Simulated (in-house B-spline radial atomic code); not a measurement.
# Am⁵⁴⁺: binding energies from hole states

Aim: binding energies of the shells of Am⁵⁴⁺, from runs with electrons taken out, set against the orbital energies of the parent.

The numbers are computed with in-house B-spline radial atomic code version 1 (Dirac-Hartree-Fock, average of configuration, Fermi nucleus, basis-set limit), except any that are marked as measured or tabulated.

### Step 1. The system

```
element       : americium (Z = 95)
charge        : +54
electrons     : 41
configuration : [Kr] 4d5
Hamiltonian   : Dirac-Coulomb
nucleus       : Fermi, rms radius 5.905 fm
```

Outer shells as boxes (Hund's rule):

[Kr] 4d5
```
[Kr] core
4d [↑ ][↑ ][↑ ][↑ ][↑ ]
```

The boxes draw the filling by Hund's rule, which heavy ions in jj coupling don't follow; these runs average over all states of the configuration.

Input settings:

```ini
Z = 95
electrons = 41.0
configuration = [Kr] 4d5
hamiltonian = dirac
method = hf
spin_polarised = False
nucleus = fermi
rms_radius = 5.9048
mass_number = 243
atomic_mass = 243.061379889
speed_of_light = 137.035999084
```

The reference is known from an earlier run: -28304.488042 hartree in all. Up to eight levels, counted from the top:

```tsv
orbital	occupation	energy (eV)	<r> (bohr)
3p3/2	4	-7528.37	0.1479
3d3/2	4	-6943.57	0.1274
3d5/2	6	-6728.20	0.1327
4s1/2	2	-4115.61	0.2820
4p1/2	2	-3936.45	0.2774
4p3/2	4	-3584.94	0.3041
4d3/2	2	-3327.24	0.2914
4d5/2	3	-3257.64	0.2988
```

### Step 2. The 1s hole

Changes to the settings of step 1:

```diff
@@ -1,4 +1,4 @@
 Z = 95
-electrons = 41.0
-configuration = [Kr] 4d5
+electrons = 40.0
+configuration = 1s1 2s2 2p6 3s2 3p6 3d10 4s2 4p6 4d5
 hamiltonian = dirac
```

Results of the run (chosen fields of its result record, rounded):

```text
{
  "status": "converged",
  "iterations": 8,
  "energy [hartree]": {"total": -23574.2201251, "kinetic": 29215.7844628, "nuclear": -57510.9530202, "coulomb": 5015.52810167, "exact_exchange": -294.579669456},
  "breit [hartree]": {"gaunt": 23.86526, "retardation": -3.111338, "frequency_dependence": -0.649752},
  "qed [hartree]": {"self_energy": 24.69122, "uehling": -6.251667, "wichmann_kroll": 0.344904},
  "total_with_corrections [hartree]": -23535.2973346,
  "orbitals [hartree, bohr; first row names the columns]": [
    ["name", "occ", "eps", "<r>"],
    ["1s1/2", 1.0, -4801.7722, 0.012993],
    ["2s1/2", 2.0, -1007.9738, 0.053269],
    ["2p1/2", 2.0, -982.23379, 0.042772],
    ["2p3/2", 4.0, -810.32502, 0.053378],
    ["3s1/2", 2.0, -339.07037, 0.13717],
    ["3p1/2", 2.0, -326.21354, 0.12811],
    ["3p3/2", 4.0, -284.71848, 0.14606],
    ["3d3/2", 4.0, -263.18736, 0.12563],
    ["3d5/2", 6.0, -254.86477, 0.13094],
    ["4s1/2", 2.0, -155.74428, 0.27859],
    ["4p1/2", 2.0, -149.47498, 0.2732],
    ["4p3/2", 4.0, -135.97347, 0.29991],
    ["4d3/2", 2.0, -126.43518, 0.28694],
    ["4d5/2", 3.0, -123.7339, 0.29437]
  ],
  "sum_r [bohr^k]": {"-1": 605.4974, "1": 6.581797, "2": 1.638557},
  "energy_minus_base [hartree]": 4730.26792,
  "energy_minus_base_with_corrections [hartree]": 4699.86551
}
```

Wall time 0.49 s (1 thread, shared host).

energy_minus_base is the energy less that of the reference run.

Radial density 4πr²n(r) and radial functions P(r) = rR(r):

```tsv
r (bohr)	4πr²n	1s1/2	4d5/2
0.00107	18.16	3.2030	0.0001
0.00154	28.17	3.9907	0.0002
0.00222	41.98	4.8771	0.0005
0.00319	58.85	5.7836	0.0013
0.00458	76.21	6.5861	0.0036
0.00658	89.09	7.0821	0.0096
0.00945	93.20	7.0128	0.0253
0.0136	93.82	6.1647	0.0643
0.0195	111.0	4.5871	0.1533
0.0280	155.7	2.6831	0.3386
0.0403	185.2	1.1105	0.6680
0.0578	158.2	0.2901	1.0990
0.0831	154.0	0.0395	1.3601
0.119	169.6	-0.0001	0.9078
0.172	92.30	-0.0023	-0.5484
0.246	68.56	0.0003	-1.9426
0.354	43.58	0.0010	-1.8270
0.509	4.896	0.0003	-0.6810
0.731	0.05512	0.0000	-0.0822
1.05	2.720e-05	0.0000	-0.0021
```

Clear maxima of the radial density (full grid of the record): 0.0095, 0.040, 0.100 bohr.

X-ray form factor of the spherical density:

```tsv
sinθ/λ (1/Å)	f (electrons)
0	40.000
0.1	39.880
0.2	39.522
0.3	38.937
0.4	38.142
0.6	36.014
0.8	33.361
1	30.432
1.4	24.645
1.8	19.902
2.5	14.624
4	8.524
6	4.513
```

### Step 3. The 2s hole

Changes to the settings of step 2:

```diff
@@ -2,3 +2,3 @@
 electrons = 40.0
-configuration = 1s1 2s2 2p6 3s2 3p6 3d10 4s2 4p6 4d5
+configuration = 1s2 2s1 2p6 3s2 3p6 3d10 4s2 4p6 4d5
 hamiltonian = dirac
```

Result record:

```text
{
  "status": "converged",
  "iterations": 8,
  "energy [hartree]": {"total": -27318.0163703, "kinetic": 34217.8595005, "nuclear": -66375.3526337, "coulomb": 5182.47575718, "exact_exchange": -342.998994314},
  "breit [hartree]": {"gaunt": 43.06539, "retardation": -4.463092, "frequency_dependence": -1.224071},
  "qed [hartree]": {"self_energy": 36.60755, "uehling": -9.574988, "wichmann_kroll": 0.5304541},
  "total_with_corrections [hartree]": -27253.0392401,
  "orbitals [hartree, bohr; first row names the columns]": [
    ["name", "occ", "eps", "<r>"],
    ["1s1/2", 2.0, -4753.2001, 0.013015],
    ["2s1/2", 1.0, -1002.3525, 0.053711],
    ["2p1/2", 2.0, -970.88005, 0.043182],
    ["2p3/2", 4.0, -803.78224, 0.053716],
    ["3s1/2", 2.0, -337.54935, 0.13763],
    ["3p1/2", 2.0, -324.32563, 0.12883],
    ["3p3/2", 4.0, -283.67109, 0.14658],
    ["3d3/2", 4.0, -262.91943, 0.12591],
    ["3d5/2", 6.0, -254.69683, 0.13116],
    ["4s1/2", 2.0, -155.28407, 0.27936],
    ["4p1/2", 2.0, -148.9017, 0.27426],
    ["4p3/2", 4.0, -135.64071, 0.30066],
    ["4d3/2", 2.0, -126.33516, 0.28727],
    ["4d5/2", 3.0, -123.66669, 0.29462]
  ],
  "sum_r [bohr^k]": {"-1": 698.8686, "1": 6.559043, "2": 1.642992},
  "energy_minus_base [hartree]": 986.471672,
  "energy_minus_base_with_corrections [hartree]": 982.123602
}
```

It took 0.47 s on 1 thread, shared host.

### Step 4. The 2p1/2 hole

In configurations, a minus sign after the shell means j = l − 1/2 and a plus sign j = l + 1/2; the count of electrons follows.

Changes to the settings of step 3:

```diff
@@ -2,3 +2,3 @@
 electrons = 40.0
-configuration = 1s2 2s1 2p6 3s2 3p6 3d10 4s2 4p6 4d5
+configuration = 1s2 2s2 2p-1 2p+4 3s2 3p6 3d10 4s2 4p6 4d5
 hamiltonian = dirac
```

Result record:

```text
{
  "status": "converged",
  "iterations": 8,
  "energy [hartree]": {"total": -27349.5922064, "kinetic": 34269.2518879, "nuclear": -66429.7674154, "coulomb": 5154.96553513, "exact_exchange": -344.042213961},
  "breit [hartree]": {"gaunt": 41.24199, "retardation": -4.281975, "frequency_dependence": -1.202286},
  "qed [hartree]": {"self_energy": 38.75322, "uehling": -10.12937, "wichmann_kroll": 0.5578876},
  "total_with_corrections [hartree]": -27284.6134491,
  "orbitals [hartree, bohr; first row names the columns]": [
    ["name", "occ", "eps", "<r>"],
    ["1s1/2", 2.0, -4758.7532, 0.013005],
    ["2s1/2", 2.0, -1002.2473, 0.053529],
    ["2p1/2", 1.0, -974.84761, 0.043319],
    ["2p3/2", 4.0, -806.29159, 0.053626],
    ["3s1/2", 2.0, -338.06121, 0.13755],
    ["3p1/2", 2.0, -324.25437, 0.12869],
    ["3p3/2", 4.0, -283.98732, 0.14643],
    ["3d3/2", 4.0, -262.86539, 0.12591],
    ["3d5/2", 6.0, -254.86496, 0.13103],
    ["4s1/2", 2.0, -155.42863, 0.27914],
    ["4p1/2", 2.0, -148.89665, 0.27422],
    ["4p3/2", 4.0, -135.73867, 0.30045],
    ["4d3/2", 2.0, -126.32465, 0.28728],
    ["4d5/2", 3.0, -123.72249, 0.29446]
  ],
  "sum_r [bohr^k]": {"-1": 699.4535, "1": 6.565338, "2": 1.642287},
  "energy_minus_base [hartree]": 954.895836,
  "energy_minus_base_with_corrections [hartree]": 950.549393
}
```

Wall time 0.42 s (1 thread, shared host).

### Step 5. The 2p3/2 hole

Changes to the settings of step 4:

```diff
@@ -2,3 +2,3 @@
 electrons = 40.0
-configuration = 1s2 2s2 2p-1 2p+4 3s2 3p6 3d10 4s2 4p6 4d5
+configuration = 1s2 2s2 2p-2 2p+3 3s2 3p6 3d10 4s2 4p6 4d5
 hamiltonian = dirac
```

Result record:

```text
{
  "status": "converged",
  "iterations": 8,
  "energy [hartree]": {"total": -27514.8287888, "kinetic": 34912.1608511, "nuclear": -67264.9114204, "coulomb": 5185.8231805, "exact_exchange": -347.901400065},
  "breit [hartree]": {"gaunt": 42.95316, "retardation": -4.275698, "frequency_dependence": -0.9427326},
  "qed [hartree]": {"self_energy": 38.77936, "uehling": -10.23402, "wichmann_kroll": 0.5647457},
  "total_with_corrections [hartree]": -27447.9457156,
  "orbitals [hartree, bohr; first row names the columns]": [
    ["name", "occ", "eps", "<r>"],
    ["1s1/2", 2.0, -4752.3872, 0.013011],
    ["2s1/2", 2.0, -1000.6102, 0.053582],
    ["2p1/2", 2.0, -971.74352, 0.043191],
    ["2p3/2", 3.0, -804.96456, 0.053919],
    ["3s1/2", 2.0, -337.78837, 0.13766],
    ["3p1/2", 2.0, -324.35482, 0.12882],
    ["3p3/2", 4.0, -283.55917, 0.14647],
    ["3d3/2", 4.0, -262.97998, 0.12587],
    ["3d5/2", 6.0, -254.58476, 0.13122],
    ["4s1/2", 2.0, -155.34548, 0.27929],
    ["4p1/2", 2.0, -148.90927, 0.27424],
    ["4p3/2", 4.0, -135.61098, 0.30069],
    ["4d3/2", 2.0, -126.35526, 0.28722],
    ["4d5/2", 3.0, -123.63869, 0.29468]
  ],
  "sum_r [bohr^k]": {"-1": 708.2459, "1": 6.559266, "2": 1.643134},
  "energy_minus_base [hartree]": 789.659254,
  "energy_minus_base_with_corrections [hartree]": 787.217127
}
```

Run time: 0.41 s. Hardware: 1 thread, shared host.

### Step 6. The 3s hole

Changes to the settings of step 5:

```diff
@@ -2,3 +2,3 @@
 electrons = 40.0
-configuration = 1s2 2s2 2p-2 2p+3 3s2 3p6 3d10 4s2 4p6 4d5
+configuration = 1s2 2s2 2p6 3s1 3p6 3d10 4s2 4p6 4d5
 hamiltonian = dirac
```

Result record:

```text
{
  "status": "converged",
  "iterations": 8,
  "energy [hartree]": {"total": -27974.2849566, "kinetic": 35249.6589987, "nuclear": -68169.3763938, "coulomb": 5304.45068411, "exact_exchange": -359.01824564},
  "breit [hartree]": {"gaunt": 45.23678, "retardation": -4.665687, "frequency_dependence": -1.193297},
  "qed [hartree]": {"self_energy": 38.4261, "uehling": -10.0615, "wichmann_kroll": 0.5559948},
  "total_with_corrections [hartree]": -27905.9495795,
  "orbitals [hartree, bohr; first row names the columns]": [
    ["name", "occ", "eps", "<r>"],
    ["1s1/2", 2.0, -4741.4103, 0.013015],
    ["2s1/2", 2.0, -994.58177, 0.05375],
    ["2p1/2", 2.0, -963.72671, 0.043341],
    ["2p3/2", 4.0, -797.9899, 0.053909],
    ["3s1/2", 1.0, -336.39811, 0.13854],
    ["3p1/2", 2.0, -321.88822, 0.12949],
    ["3p3/2", 4.0, -281.70613, 0.14735],
    ["3d3/2", 4.0, -260.97468, 0.12678],
    ["3d5/2", 6.0, -252.96159, 0.132],
    ["4s1/2", 2.0, -154.80499, 0.27987],
    ["4p1/2", 2.0, -148.38628, 0.27519],
    ["4p3/2", 4.0, -135.20037, 0.30158],
    ["4d3/2", 2.0, -125.89601, 0.28835],
    ["4d5/2", 3.0, -123.27069, 0.29563]
  ],
  "sum_r [bohr^k]": {"-1": 717.763, "1": 6.50187, "2": 1.637145},
  "energy_minus_base [hartree]": 330.203086,
  "energy_minus_base_with_corrections [hartree]": 329.213263
}
```

It took 0.36 s on 1 thread, shared host.

### Step 7. The 3p1/2 hole

Changes to the settings of step 6:

```diff
@@ -2,3 +2,3 @@
 electrons = 40.0
-configuration = 1s2 2s2 2p6 3s1 3p6 3d10 4s2 4p6 4d5
+configuration = 1s2 2s2 2p6 3s2 3p-1 3p+4 3d10 4s2 4p6 4d5
 hamiltonian = dirac
```

Result record:

```text
{
  "status": "converged",
  "iterations": 8,
  "energy [hartree]": {"total": -27988.3235136, "kinetic": 35271.0467059, "nuclear": -68194.3424244, "coulomb": 5294.5673829, "exact_exchange": -359.595177945},
  "breit [hartree]": {"gaunt": 44.86693, "retardation": -4.63265, "frequency_dependence": -1.202002},
  "qed [hartree]": {"self_energy": 38.92646, "uehling": -10.19253, "wichmann_kroll": 0.5623638},
  "total_with_corrections [hartree]": -27919.9571542,
  "orbitals [hartree, bohr; first row names the columns]": [
    ["name", "occ", "eps", "<r>"],
    ["1s1/2", 2.0, -4742.5285, 0.013014],
    ["2s1/2", 2.0, -995.3515, 0.053699],
    ["2p1/2", 2.0, -963.90375, 0.043376],
    ["2p3/2", 4.0, -798.54626, 0.053895],
    ["3s1/2", 2.0, -335.88435, 0.13819],
    ["3p1/2", 1.0, -322.78091, 0.12985],
    ["3p3/2", 4.0, -282.23749, 0.14723],
    ["3d3/2", 4.0, -260.8085, 0.12672],
    ["3d5/2", 6.0, -253.25308, 0.13193],
    ["4s1/2", 2.0, -154.94187, 0.27996],
    ["4p1/2", 2.0, -148.30434, 0.27493],
    ["4p3/2", 4.0, -135.26644, 0.30147],
    ["4d3/2", 2.0, -125.91928, 0.28827],
    ["4d5/2", 3.0, -123.31668, 0.29551]
  ],
  "sum_r [bohr^k]": {"-1": 718.0287, "1": 6.508085, "2": 1.638273},
  "energy_minus_base [hartree]": 316.164529,
  "energy_minus_base_with_corrections [hartree]": 315.205688
}
```

Run time: 0.4 s. Hardware: 1 thread, shared host.

### Step 8. The 3p3/2 hole

Changes to the settings of step 7:

```diff
@@ -2,3 +2,3 @@
 electrons = 40.0
-configuration = 1s2 2s2 2p6 3s2 3p-1 3p+4 3d10 4s2 4p6 4d5
+configuration = 1s2 2s2 2p6 3s2 3p-2 3p+3 3d10 4s2 4p6 4d5
 hamiltonian = dirac
```

Result record:

```text
{
  "status": "converged",
  "iterations": 8,
  "energy [hartree]": {"total": -28028.0932056, "kinetic": 35426.4710553, "nuclear": -68405.5697673, "coulomb": 5312.34357705, "exact_exchange": -361.338070605},
  "breit [hartree]": {"gaunt": 45.23483, "retardation": -4.631868, "frequency_dependence": -1.128367},
  "qed [hartree]": {"self_energy": 38.93936, "uehling": -10.22143, "wichmann_kroll": 0.5642283},
  "total_with_corrections [hartree]": -27959.298994,
  "orbitals [hartree, bohr; first row names the columns]": [
    ["name", "occ", "eps", "<r>"],
    ["1s1/2", 2.0, -4740.8955, 0.013015],
    ["2s1/2", 2.0, -994.53759, 0.053716],
    ["2p1/2", 2.0, -963.48384, 0.043341],
    ["2p3/2", 4.0, -797.58416, 0.053956],
    ["3s1/2", 2.0, -335.54172, 0.13824],
    ["3p1/2", 2.0, -322.07451, 0.12952],
    ["3p3/2", 3.0, -282.01514, 0.14781],
    ["3d3/2", 4.0, -260.84791, 0.12684],
    ["3d5/2", 6.0, -252.6539, 0.13203],
    ["4s1/2", 2.0, -154.85778, 0.28012],
    ["4p1/2", 2.0, -148.35831, 0.27525],
    ["4p3/2", 4.0, -135.13061, 0.30129],
    ["4d3/2", 2.0, -125.85642, 0.28844],
    ["4d5/2", 3.0, -123.21898, 0.29578]
  ],
  "sum_r [bohr^k]": {"-1": 720.2526, "1": 6.494583, "2": 1.634916},
  "energy_minus_base [hartree]": 276.394837,
  "energy_minus_base_with_corrections [hartree]": 275.863849
}
```

Wall time 0.45 s (1 thread, shared host).

### Step 9. Binding energies

| hole | ΔSCF (eV) | with Breit, QED, recoil (eV) | −ε of the parent (eV) | −ε less ΔSCF (eV) |
| --- | --- | --- | --- | --- |
| 1s | 128717.1 | 127889.9 | 128788.6 | 71.49 |
| 2s | 26843.3 | 26724.9 | 26872.9 | 29.64 |
| 2p1/2 | 25984.0 | 25865.8 | 26019.4 | 35.38 |
| 2p3/2 | 21487.7 | 21421.3 | 21516.8 | 29.05 |
| 3s | 8985.28 | 8958.35 | 8993.36 | 8.07 |
| 3p1/2 | 8603.28 | 8577.18 | 8612.48 | 9.21 |
| 3p3/2 | 7521.09 | 7506.64 | 7528.37 | 7.28 |

**Reading.** Koopmans' values overshoot, as they freeze the orbitals; relaxation lowers the cost by 71.5 eV for 1s and 7.28 eV for 3p3/2. The difference of the 1s and 2p3/2 holes gives a Kα1 line at 106468.6 eV for this charge state (with Breit, QED and recoil). The spin-orbit splitting of the 2p hole is 4444.50 eV with those corrections. Values are for the free ion, measured from the vacuum level.
